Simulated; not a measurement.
# One shape, several levels: triplet PbO

Wanted: a comparison of 6 runs (UHF/def2-TZVP, U-r2SCAN0/def2-TZVP, UB2PLYP/def2-TZVP, UHSE06/def2-TZVP, USVWN5/def2-TZVP, UBCCD(T)/def2-TZVP) of triplet PbO. 

The calculation is run with an electronic-structure code.

**Experimental background.**

The most precise values concern the v = 5 level of the excited C′ state of ²⁰⁸PbO. Double-resonance laser spectroscopy of the a–C′ band, on isotopically enriched vapour at 973 K, gives a rotational constant B₅ = 0.2395 ± 0.0003 cm⁻¹ [1]. Vibrational averaging puts B₅ below the equilibrium constant of C′. The vibrational energy is G(5) = 2625.1 ± 0.1 cm⁻¹, taking Te = 24947 cm⁻¹ from earlier work [1]; a revised Te would shift G(5) equally in the opposite sense.

Four other states were seen in emission to the ground state X from flames of lead vapour and ozone at 500–600 K [2]. The a–X (0,0) band lies at 15912 cm⁻¹ from a fit to band heads, and the B–X (0,0) head was observed at 22178 cm⁻¹ [2]. The terms linear in v′ are 478.4 cm⁻¹ for a and 502.0 cm⁻¹ for B, with quadratic terms of −2.5 and −3.8 cm⁻¹ [2]. The authors regard earlier literature constants for a, A and B as better determined than their own [2]. Minimum-to-minimum energies lie above the (0,0) positions by roughly 0.01–0.02 eV, since X has the larger zero-point energy.

For A, the part of the emission that follows laser excitation of the ozone gives a (0,0) head at 19708 cm⁻¹ and a linear term of 441.9 cm⁻¹, under a tentative assignment [2]. Individual heads depart from the A and b fits by up to several tens of cm⁻¹ [2].

The b state has a linear term of 441.0 cm⁻¹ and a head at 16297 cm⁻¹ assigned as (0,0) [2]. This assignment is tentative: the numbering rests on band positions without isotope shifts and could be off by a whole vibrational quantum.

Sources

[1] "Preparation and detection of states with simultaneous spin alignment and molecular orientation in PbO" (2008, arXiv:0807.4851)
[2] "A Study of the Chemiluminescence of the Pb + O3 Reactions" (1976, doi:10.6028/jres.080A.018)

The runs below aren't set against these values.

## (1) The structure to begin with

PbO has 2 atoms, charge 0, and is taken as a triplet. SMILES of the parent species: `[O][Pb]`. The bond length is the one measured for the parent species. That shape belongs to the parent species and isn't relaxed for this state.

Bond lengths: O1–Pb2 1.922 Å.

## (2) A single-point energy at UHF/def2-TZVP (core potential) (run 1)

The input, input.yaml:

```yaml
crystal:
  periodic: [false, false, false]
  atoms:
    - {symbol: O, position_ang: [0.000000, 0.000000, 0.000000]}
    - {symbol: Pb, position_ang: [0.000000, 0.000000, 1.921813]}
basis:
  gaussian: {orbitals: def2-TZVP}
total_charge: 0
magnetization: {spin_polarized: true, initial_magnetization: 2}
hamiltonian: {xc: hf}
accuracy: high
output: {orbitals: {seedname: orbitals}}
```

Command:

```bash
$ dft run input.yaml --threads 1 --pin off --max-ram 3480MiB --events-out events.jsonl --progress --plain --runs-dir runs
```

The log of the run:

```text
Warning: RAYON_NUM_THREADS=1 ignored (pool sized by the plan → 1); use --threads N
Functional definition: HF
  name "HF"
  exchange = exact_x
  correlation = 0
1297 factors; integrals over basis functions are off by at most 3.3e-9 eV
mean field evaluation 1: about -7251.3481 eV, gradient 2.9e1 eV
mean field evaluation 2: about -7251.3543 eV, gradient 2.9e1 eV
mean field evaluation 4: about -7255.4677 eV, gradient 3.5e0 eV
mean field evaluation 8: about -7255.7343 eV, gradient 4.7e-1 eV
mean field evaluation 16: about -7255.7408 eV, gradient 2.7e-8 eV
mean field evaluation 32: about -7256.3793 eV, gradient 6.0e-4 eV
mean field evaluation 64: about -7256.2390 eV, gradient 3.4e-1 eV
mean field evaluation 96: about -7250.1843 eV, gradient 1.6e1 eV
mean field evaluation 128: about -7256.0325 eV, gradient 2.5e0 eV
mean field evaluation 160: about -7255.7358 eV, gradient 4.7e-1 eV
mean field evaluation 192: about -7255.7408 eV, gradient 5.6e-3 eV
mean field evaluation 224: about -7252.9184 eV, gradient 9.9e-1 eV
mean field -7256.37930280 eV, -266.6670208275 hartree, gradient 1.9e-8 eV, S^2 2.022251; 8 other end points of the search recorded, 0 dependent functions left out
reference -7256.37930280 eV, -266.6670208275 hartree; 16, 14 occupied and 65, 67 virtual orbitals, 1297 factors
Total energy: -7256.37930280 eV, -266.6670208275 hartree
```

Run time: 3.9 s. Hardware: 1 thread of AMD EPYC 9R45 (Zen 5), shared host; peak memory 0.21 GiB.

## (3) The energy at U-r2SCAN0/def2-TZVP (core potential) (run 2)

The input, input.yaml:

```yaml
crystal:
  periodic: [false, false, false]
  atoms:
    - {symbol: O, position_ang: [0.000000, 0.000000, 0.000000]}
    - {symbol: Pb, position_ang: [0.000000, 0.000000, 1.921813]}
basis:
  gaussian:
    orbitals: def2-TZVP
magnetization:
  spin_polarized: true
  initial_magnetization: 2
hamiltonian:
  xc: {name: r2SCAN0}
accuracy: high
output: {orbitals: {seedname: orbitals}}
```

Command:

```bash
$ dft run input.yaml --threads 1 --pin off --max-ram 3480MiB --events-out events.jsonl --progress --plain --runs-dir runs
```

The log of the run:

```text
Warning: RAYON_NUM_THREADS=1 ignored (pool sized by the plan → 1); use --threads N
Functional definition: r2SCAN0
  name "r2SCAN0"
  parameter a = 0.25
  parameter k0 = 0.174
  parameter k1 = 0.065
  parameter a1 = 4.9479
  exchange = (1 - a)*r2scan_x(k0 = k0, k1 = k1, a1 = a1) + a*exact_x
  correlation = r2scan_c
1297 factors; integrals over basis functions are off by at most 3.3e-9 eV
mean field evaluation 1: about -7285.4498 eV, gradient 4.1e1 eV
mean field evaluation 2: about -7191.3714 eV, gradient 1.3e2 eV
mean field evaluation 4: about -7292.3878 eV, gradient 4.6e0 eV
mean field evaluation 8: about -7292.4931 eV, gradient 6.4e-1 eV
mean field evaluation 16: about -7292.4965 eV, gradient 8.7e-4 eV
mean field evaluation 32: about -7292.4965 eV, gradient 4.6e-7 eV
mean field evaluation 64: about -7292.5684 eV, gradient 1.3e0 eV
mean field -7292.86328533 eV, -268.0077824556 hartree, gradient 1.2e-8 eV, S^2 2.010919; 4 other end points of the search recorded, 0 dependent functions left out
reference -7292.86328976 eV, -268.0077826184 hartree; 16, 14 occupied and 65, 67 virtual orbitals, 1297 factors
Total energy: -7292.86328976 eV, -268.0077826184 hartree
```

It took 20 s on 1 thread of AMD EPYC 9R45 (Zen 5), shared host; peak memory 0.39 GiB.

Run 3 isn't shown in full; the table further down has it.

## (4) The energy at UHSE06/def2-TZVP (core potential) (run 4)

The input, run.yaml:

```yaml
crystal:
  periodic: [false, false, false]
  atoms:
    - {symbol: O, position_ang: [0.000000, 0.000000, 0.000000]}
    - {symbol: Pb, position_ang: [0.000000, 0.000000, 1.921813]}
basis:
  gaussian: {orbitals: def2-TZVP}
magnetization: {spin_polarized: true, initial_magnetization: 2}
hamiltonian: {xc: {name: HSE06}}
accuracy: high
output: {orbitals: {seedname: orbitals}}
```

Command:

```bash
$ dft run run.yaml --threads 1 --pin off --max-ram 3480MiB --events-out events.jsonl --progress --plain --runs-dir runs
```

The log of the run, cut to the lines that bear on the results:

```text
Warning: RAYON_NUM_THREADS=1 ignored (pool sized by the plan → 1); use --threads N
Functional definition: HSE06
  name "HSE06"
[...]
1297 factors; integrals over basis functions are off by at most 3.3e-9 eV
81 factors; integrals over basis functions are off by at most 1.1e-9 eV
[...]
mean field -7290.92226095 eV, -267.9364511252 hartree, gradient 7.1e-9 eV, S^2 2.006315; 8 other end points of the search recorded, 0 dependent functions left out
reference -7290.92226422 eV, -267.9364512455 hartree; 16, 14 occupied and 65, 67 virtual orbitals, 1297 factors
Total energy: -7290.92226422 eV, -267.9364512455 hartree
```

Run time: 12 s. Hardware: 1 thread of AMD EPYC 9R45 (Zen 5), shared host; peak memory 0.29 GiB.

Run 5 isn't shown in full; the table further down has it.

## (5) The energy at UBCCD(T)/def2-TZVP (core potential) (run 6)

The input, run.yaml:

```yaml
crystal:
  periodic: [false, false, false]
  atoms:
    - {symbol: O, position_ang: [0.000000, 0.000000, 0.000000]}
    - {symbol: Pb, position_ang: [0.000000, 0.000000, 1.921813]}
basis:
  gaussian:
    orbitals: def2-TZVP
magnetization:
  spin_polarized: true
  initial_magnetization: 2
correlation:
  method: bccd_t
  frozen_orbitals: {O: 1, Pb: 4}
accuracy: high
scf:
  omitted_lower_state_checks: [cluster_reference, increment]
```

Command:

```bash
$ dft run run.yaml --threads 1 --pin off --max-ram 3480MiB --events-out events.jsonl --progress --plain --runs-dir runs
```

The log of the run, cut to the lines that bear on the results:

```text
Warning: RAYON_NUM_THREADS=1 ignored (pool sized by the plan → 1); use --threads N
[... 2 set-up lines as earlier in the session ...]
[...]
1297 factors; integrals over basis functions are off by at most 3.3e-9 eV
[...]
mean field -7256.37930280 eV, -266.6670208275 hartree, gradient 1.9e-8 eV, S^2 2.022251; 15 other end points of the search recorded, 0 dependent functions left out
5 core orbitals not correlated: weight in the atoms' cores, before any rotation towards them, 1.000 or more for the frozen orbitals, at most 0.000 for the correlated occupied ones
reference -7256.37930280 eV, -266.6670208275 hartree; 11, 9 occupied and 65, 67 virtual orbitals, 1297 factors
second order -15.08497491 eV of doubles, -0.00000000 eV of singles
cycle   1  -14.28406050 eV  change    8.0e-1 eV  update   9.7e-2
[...]
cycle  28  -14.67568628 eV  change  -7.1e-10 eV  update   1.3e-9
perturbative correction -0.43116749 eV, -0.0158451130 hartree
Total energy: -7271.48615657 eV, -267.2221874636 hartree
Checks for a lower state left out: cluster_reference, increment
```

Wall time 13 s (1 thread of AMD EPYC 9R45 (Zen 5), shared host); peak memory 0.78 GiB.

## (6) The series

```tsv
run	level	frozen core orbitals	energy (Eh)	HOMO energy (eV)	⟨S²⟩	wall time
1	UHF/def2-TZVP (core potential)	–	-266.667021	-6.70	2.022	3.9 s
2	U-r2SCAN0/def2-TZVP (core potential)	–	-268.007783	-4.70	2.011	20 s
3	UB2PLYP/def2-TZVP (core potential)	5	-267.745446	-5.20	2.010	9 s
4	UHSE06/def2-TZVP (core potential)	–	-267.936451	-4.09	2.006	12 s
5	USVWN5/def2-TZVP (core potential)	–	-267.219846	-3.64	2.004	4.8 s
6	UBCCD(T)/def2-TZVP (core potential)	5	-267.222187	–	2.022	13 s
```

## (7) What came out

| quantity | value |
| --- | --- |
| run 6: total energy | -267.22219 Eh |
| run 6: correlation energy (5 core orbitals frozen) | -555.2 mEh |
| run 6: (T) correction | -15.85 mEh |
| run 6: ⟨S²⟩ of the reference determinant | 2.022 |

In words: Totals of different functionals can't be ranked against each other. All runs together took 62 s, the longest 20 s.
